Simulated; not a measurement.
# ZnSn3: energies, forces and stress near the listed structure, part 2 of 2

Aim: see how energy, forces, stress and gap of ZnSn3 answer to random distortions, further strains and shifts, distortions that keep the symmetry, other functionals. Nothing is relaxed unless a step says so.

DFT PBEsol, scalar-relativistic, plane waves, PAW. Earlier steps stand in the parts before.

### Step 5. Changed: occupations.method tetrahedron, eigensolver.kind davidson, width left out

File input.yaml:

```yaml
crystal:
  lattice:
    - [0.0, 3.7149416719, 3.7149416719]
    - [3.7149416719, 0.0, 3.7149416719]
    - [3.7149416719, 3.7149416719, 0.0]
  atoms:
    - { symbol: Zn, position: [0.0, 0.0, 0.0] }
    - { symbol: Sn, position: [0.25, 0.25, 0.25] }
    - { symbol: Sn, position: [0.75, 0.75, 0.75] }
    - { symbol: Sn, position: [0.5, 0.5, 0.5] }
basis:
  ecutwfc: 420
kpoints:
  mp_grid: { grid: [10, 10, 10] }
hamiltonian:
  xc: pbesol
scf:
  occupations: { method: tetrahedron }
  eigensolver: { kind: davidson }
output:
  forces: true
  eigenvalues: true
  stress: true
```

The run is started by

```bash
dft run input.yaml --threads 1 --pin off --max-ram 1331MiB --backend cpu --events-out ev --progress --plain --runs-dir out
```

Output, cut to the lines that bear on the results:

```text
Warning: output.forces, output.stress, relax.cell or npt_langevin: where a Kohn–Sham band that disperses or a degenerate level is filled in part under the method tetrahedron, the forces or the stress that this run publishes need not agree with its energy (scf.occupations.method in the [...]
Warning: RAYON_NUM_THREADS=1 ignored (pool sized by the plan → 1); use --threads N
[...]
Pseudopotentials: kind: paw
Pseudopotential: Zn, paw, valence charge 12, recommended cutoff 420 eV (normal), Zn.paw
Pseudopotential: Sn, paw, valence charge 14, recommended cutoff 420 eV (normal), Sn.paw
Functional definition: PBEsol
[...]
davidson cushion auto → on  (no smearing: the cushion is to keep the highest requested band from converging to the state above it; pin scf.eigensolver.cushion to override)
Crystal: 4 atoms, lattice volume = 102.538 Å³
Basis set: ecut = 420 eV, 1989 PW (Γ), exchange–correlation on 72×72×72 points (8 copies of the dense FFT grid, shifted against one another)
[...]
SCF iter   7: F=-21129.656165 eV  HF=-21129.656165 eV  |F-HF|=7.68e-9  |Δ(HF+E_count)|=   1.55e-6  Δρ=4.01e-6  dr2=1.25e-8  ethr=2.98e-10  ⟨swp⟩=3.8  Hψ=4564  notcnv=0
[...]
SCF converged after 7 iterations
Stability not checked: this state was not tested for a lower state beside it, because cold or Methfessel-Paxton smearing, or corrected tetrahedra, fill the levels in a way that the test cannot read (fill_not_monotonic; see scf.lower_state_search)
Free energy (F): -21129.656165 eV
[...]
E sigma→0 (E₀):  -21129.656165 eV
Entropy (-TS):   -0.000029 eV (-0.007 meV/atom)
Fermi energy:    9.846666 eV
[...]
--- Forces (eV/Å), atoms counted from 1 ---
  atom   1  Zn    -0.00000000     0.00000000    -0.00000000
  atom   2  Sn     0.00000000     0.00000000     0.00000000
  atom   3  Sn     0.00000000     0.00000000     0.00000000
  atom   4  Sn     0.00000000    -0.00000000    -0.00000000
[...]
--- Stress (GPa, compression-positive) ---
       -2.920996      -0.000000       0.000000
       -0.000000      -2.920996       0.000000
       -0.000000      -0.000000      -2.920996
  P = ⅓ Tr σ = -2.9210 GPa (-29.210 kbar)
--- Band table (eV; the first three rows and the last of 47) ---
[...]
```

Run time: 15 s. Hardware: 1 thread of an Arm CPU, shared host; peak memory 0.41 GiB.

| run | ending | energy change | pressure (GPa) | gap (eV) | force (eV/Å) | cycles | time |
| --- | --- | --- | --- | --- | --- | --- | --- |
| step 4 | converged | 0 | -2.9 | 0.00 | 0.00 | 7 | 15 s |
| variant | converged | -1.6 meV/atom (σ→0) | -2.9 | 0.00 | 0.00 | 7 | 15 s |

Changing the smearing and solver moves the energy by -1.6 meV/atom (σ→0 values).

### Step 6. Random moves and strain, cell strained

The change: strain xx, yy, zz, yz, xz, xy = +1.7, +1.1, -1.6, -2.1, -3.0, -1.3 %; atoms moved by 0.15 Å root mean square, at most 0.18 Å.

File input.yaml:

```yaml
crystal:
  lattice:
    - [-0.1602400502, 3.6608745326, 3.5619549819]
    - [3.6538802209, -0.1285621096, 3.5302770413]
    - [3.7156818107, 3.6909981817, -0.1903636994]
  atoms:
    - { symbol: Zn, position: [0.0031750801, 0.0039803345, 0.0187559415] }
    - { symbol: Sn, position: [0.2240494621, 0.2615586428, 0.2317480181] }
    - { symbol: Sn, position: [0.7323060215, 0.7375861122, 0.7698341176] }
    - { symbol: Sn, position: [0.5404707874, 0.4968762616, 0.4796605718] }
basis:
  ecutwfc: 420
kpoints:
  mp_grid: { grid: [8, 8, 8] }
hamiltonian:
  xc: pbesol
scf:
  occupations: { method: gaussian, width: 0.1 }
output:
  forces: true
  stress: true
  eigenvalues: true
  write_density: true
  write_potential: true
  elf: true
  volumetric_format: npy
```

The run is started by

```bash
dft run input.yaml --threads 1 --pin off --max-ram 1331MiB --backend cpu --events-out ev --progress --plain --runs-dir out
```

Output:

```text
Warning: RAYON_NUM_THREADS=1 ignored (pool sized by the plan → 1); use --threads N
Engine: dft, aarch64-unknown-linux-gnu
[... 4 set-up lines as earlier in the session ...]
  exchange = pbesol_x
  correlation = pbesol_c
Crystal: 4 atoms, lattice volume = 102.391 Å³
Basis set: ecut = 420 eV, 2001 PW (Γ), exchange–correlation on 72×72×72 points (8 copies of the dense FFT grid, shifted against one another)
Bands: 33, of which v1, the nominal top of the filled ones, is band 27 counted from 1 (26 counted from 0)
Symmetry: 1 space group operations
Space group: P1 (ITA 1), of the structure as read, at distance tolerance 4.7e-5 Å
k-points: 260 of 512 (time reversal used)
Non-local potential: Zn, projectors of the file, l = 0: 2, l = 1: 2, l = 2: 3, l = 3: 1
Non-local potential: Sn, projectors of the file, l = 0: 2, l = 1: 2, l = 2: 2, l = 3: 2
PAW form: soft (Blöchl's): semilocal exchange-correlation on the pseudo side does not see the compensation charge
PAW frozen core: Zn, regenerated for the run's functional, and the local potential with it (the file was generated under x = pbe(κ = 0.804, μ = 0.2195149727645171), c = pbe(β = 0.06672455060314922))
PAW frozen core: Sn, regenerated for the run's functional, and the local potential with it (the file was generated under x = pbe(κ = 0.804, μ = 0.2195149727645171), c = pbe(β = 0.06672455060314922))
PAW one-centre angular grid: Zn, 590 points (default); XC on 64 Gauss nodes
PAW one-centre angular grid: Sn, 590 points (default); XC on 64 Gauss nodes
Initial density: superposition of atomic densities (neutral atoms: chi_scale 0, normalization atom), corrected by the library's trained network
Initial wavefunctions: pseudopotential atomic-orbital guess
Functional: x = pbesol(κ = 0.804, μ = 0.12345679012345678), c = pbesol(β = 0.046)
SCF iter   1: F=—  HF=-21129.593682 eV  |F-HF|=—  |Δ(HF+E_count)|=         —  Δρ=2.99e-3  dr2=6.36e-3  ethr=1.77e-3  ⟨swp⟩=6.7  Hψ=38415  notcnv=0  defer=1
preconditioner: auto → Kerker (q_TF=auto, 2.452 Å⁻¹)  [metal: Δε(μ)=0.004 eV  Ē_g=16.967 eV  σ=0.100 eV  W_gap=0.02  n_scr=22 (ndim 8)  ℏωp=27.0 eV  f_vac=0.000  D(μ)=1.31/eV (n_scr^D=6)]
SCF iter   2: F=—  HF=-21129.588847 eV  |F-HF|=—  |Δ(HF+E_count)|=   4.84e-3  Δρ=1.41e-3  dr2=1.68e-3  ethr=1.18e-5  ⟨swp⟩=2.4  Hψ=15171  notcnv=0  defer=1
SCF iter   3: F=—  HF=-21129.588164 eV  |F-HF|=—  |Δ(HF+E_count)|=   6.83e-4  Δρ=7.81e-4  dr2=5.44e-4  ethr=3.12e-6  ⟨swp⟩=2.1  Hψ=15223  notcnv=0  defer=1
SCF iter   4: F=—  HF=-21129.588002 eV  |F-HF|=—  |Δ(HF+E_count)|=   1.62e-4  Δρ=1.93e-4  dr2=4.61e-5  ethr=1.01e-6  ⟨swp⟩=3.0  Hψ=16006  notcnv=0  defer=1
SCF iter   5: F=—  HF=-21129.588001 eV  |F-HF|=—  |Δ(HF+E_count)|=   1.18e-6  Δρ=2.01e-4  dr2=3.02e-5  ethr=8.54e-8  ⟨swp⟩=2.0  Hψ=15340  notcnv=0  defer=1
SCF iter   6: F=—  HF=-21129.587979 eV  |F-HF|=—  |Δ(HF+E_count)|=   2.17e-5  Δρ=4.48e-5  dr2=2.15e-6  ethr=5.59e-8  ⟨swp⟩=2.0  Hψ=15293  notcnv=0  defer=1
```

Wall time 2 min (1 thread of an Arm CPU, shared host).

Time ran out before the run ended; nothing from it is used below.

### Step 7. A distortion that keeps the symmetry

The change: strain xx, yy, zz, yz, xz, xy = -3.7, -3.7, -3.7, +0.0, +0.0, +0.0 %.

File input.yaml:

```yaml
crystal:
  lattice:
    - [0.0, 3.5644714539, 3.5644714539]
    - [3.5644714539, 0.0, 3.5644714539]
    - [3.5644714539, 3.5644714539, 0.0]
  atoms:
    - { symbol: Zn, position: [0.0, 0.0, 0.0] }
    - { symbol: Sn, position: [0.25, 0.25, 0.25] }
    - { symbol: Sn, position: [0.75, 0.75, 0.75] }
    - { symbol: Sn, position: [0.5, 0.5, 0.5] }
basis:
  ecutwfc: 420
kpoints:
  mp_grid: { grid: [10, 10, 10] }
hamiltonian:
  xc: pbesol
scf:
  occupations: { method: gaussian, width: 0.1 }
output:
  forces: true
  stress: true
  eigenvalues: true
```

The run is started by

```bash
dft run input.yaml --threads 1 --pin off --max-ram 1331MiB --backend cpu --events-out ev --progress --plain --runs-dir out
```

Output, cut to the lines that bear on the results:

```text
Warning: RAYON_NUM_THREADS=1 ignored (pool sized by the plan → 1); use --threads N
[...]
[... 4 set-up lines as earlier in the session ...]
[...]
Crystal: 4 atoms, lattice volume = 90.576 Å³
Basis set: ecut = 420 eV, 1807 PW (Γ), exchange–correlation on 72×72×72 points (8 copies of the dense FFT grid, shifted against one another)
Bands: 33, of which v1, the nominal top of the filled ones, is band 27 counted from 1 (26 counted from 0)
[... 1 set-up line as earlier in the session ...]
Space group: Fm-3m (ITA 225), of the structure as read, at distance tolerance 4.5e-5 Å
k-points: 47 of 1000
[...]
SCF iter   1: F=—  HF=-21129.661258 eV  |F-HF|=—  |Δ(HF+E_count)|=         —  Δρ=3.10e-3  dr2=5.62e-3  ethr=1.77e-3  ⟨swp⟩=6.4  Hψ=6832  notcnv=0  defer=2
[...]
SCF iter   8: F=-21129.655653 eV  HF=-21129.655653 eV  |F-HF|=2.22e-8  |Δ(HF+E_count)|=   1.05e-7  Δρ=5.23e-6  dr2=2.14e-8  ethr=1.85e-10  ⟨swp⟩=8.0  Hψ=6394  notcnv=0
[...]
SCF converged after 8 iterations
Free energy (F): -21129.655653 eV
[...]
E sigma→0 (E₀):  -21129.648069 eV
Entropy (-TS):   -0.015168 eV (-3.792 meV/atom)
Fermi energy:    11.719968 eV
[...]
--- Forces (eV/Å), atoms counted from 1 ---
  atom   1  Zn    -0.00000000     0.00000000    -0.00000000
  atom   2  Sn    -0.00000000     0.00000000     0.00000000
  atom   3  Sn     0.00000000    -0.00000000     0.00000000
  atom   4  Sn     0.00000000    -0.00000000     0.00000000
[...]
--- Stress (GPa, compression-positive) ---
        3.758951       0.000000       0.000000
        0.000000       3.758951       0.000000
       -0.000000       0.000000       3.758951
  P = ⅓ Tr σ = 3.7590 GPa (37.590 kbar)
--- Band table (eV; the first three rows and the last of 47) ---
[...]
```

It took 11 s on 1 thread of an Arm CPU, shared host; peak memory 0.42 GiB.

### Step 8. Another functional, on a distorted cell: LDA

What differs from the listed cell: strain xx, yy, zz, yz, xz, xy = +1.0, +1.0, +1.0, +0.0, +0.0, +0.0 %.

input.yaml, as its differences from that of step 7:

```diff
@@ -2,5 +2,5 @@
   lattice:
-    - [0.0, 3.5644714539, 3.5644714539]
-    - [3.5644714539, 0.0, 3.5644714539]
-    - [3.5644714539, 3.5644714539, 0.0]
+    - [0.0, 3.7376639331, 3.7376639331]
+    - [3.7376639331, 0.0, 3.7376639331]
+    - [3.7376639331, 3.7376639331, 0.0]
   atoms:
@@ -15,3 +15,3 @@
 hamiltonian:
-  xc: pbesol
+  xc: lda
 scf:
```

The run is started by

```bash
dft run input.yaml --threads 1 --pin off --max-ram 1331MiB --backend cpu --events-out ev --progress --plain --runs-dir out
```

Output, cut to the lines that bear on the results:

```text
Warning: RAYON_NUM_THREADS=1 ignored (pool sized by the plan → 1); use --threads N
[...]
[... 3 set-up lines as earlier in the session ...]
Functional definition: SPW92
[...]
Crystal: 4 atoms, lattice volume = 104.431 Å³
Basis set: ecut = 420 eV, 2085 PW (Γ)
Bands: 33, of which v1, the nominal top of the filled ones, is band 27 counted from 1 (26 counted from 0)
[... 2 set-up lines as earlier in the session ...]
k-points: 47 of 1000
[...]
SCF iter   1: F=—  HF=-20884.043766 eV  |F-HF|=—  |Δ(HF+E_count)|=         —  Δρ=6.71e-3  dr2=2.23e-2  ethr=1.77e-3  ⟨swp⟩=6.4  Hψ=6897  notcnv=0
[...]
SCF iter   7: F=-20884.032979 eV  HF=-20884.032979 eV  |F-HF|=4.49e-8  |Δ(HF+E_count)|=   6.76e-7  Δρ=8.94e-6  dr2=8.86e-8  ethr=1.85e-10  ⟨swp⟩=7.4  Hψ=8028  notcnv=0
[...]
SCF converged after 7 iterations
Free energy (F): -20884.032979 eV
[...]
E sigma→0 (E₀):  -20884.027006 eV
Entropy (-TS):   -0.011946 eV (-2.987 meV/atom)
Fermi energy:    9.362648 eV
[...]
--- Forces (eV/Å), atoms counted from 1 ---
  atom   1  Zn    -0.00000000     0.00000000     0.00000000
  atom   2  Sn    -0.00000000     0.00000000    -0.00000000
  atom   3  Sn     0.00000000    -0.00000000    -0.00000000
  atom   4  Sn     0.00000000     0.00000000    -0.00000000
[...]
--- Stress (GPa, compression-positive) ---
       -4.954836      -0.000000      -0.000000
       -0.000000      -4.954836       0.000000
        0.000000       0.000000      -4.954836
  P = ⅓ Tr σ = -4.9548 GPa (-49.548 kbar)
--- Band table (eV; the first three rows and the last of 47) ---
[...]
```

Wall time 11 s (1 thread of an Arm CPU, shared host); peak memory 0.41 GiB.

### Step 9. Summary of results

What follows sums up all 2 parts.

| step | case | energy (meV/atom) | pressure (GPa) | largest force (eV/Å) | gap on the mesh (eV) |
| --- | --- | --- | --- | --- | --- |
| 2 | a change within the space group | +0.0 | -5.7 | 0.00 | 0.00 |
| 4 | a change within the space group | -62.6 | -2.9 | 0.00 | 0.00 |
| 6 | random moves and strain, cell strained | timeout |  |  |  |
| 7 | a distortion that keeps the symmetry | -62.2 | 3.8 | 0.00 | 0.00 |
| 8 | another functional, on a distorted cell: LDA | n/a | -5.0 | 0.00 | 0.00 |

Energies are counted from step 2, with the smearing taken to zero. Other atoms or functionals have another zero of energy (n/a). A gap of 0.00 means none on the mesh at this level.

In words: The distorted cells of the listed formula and level show no gap on the mesh.
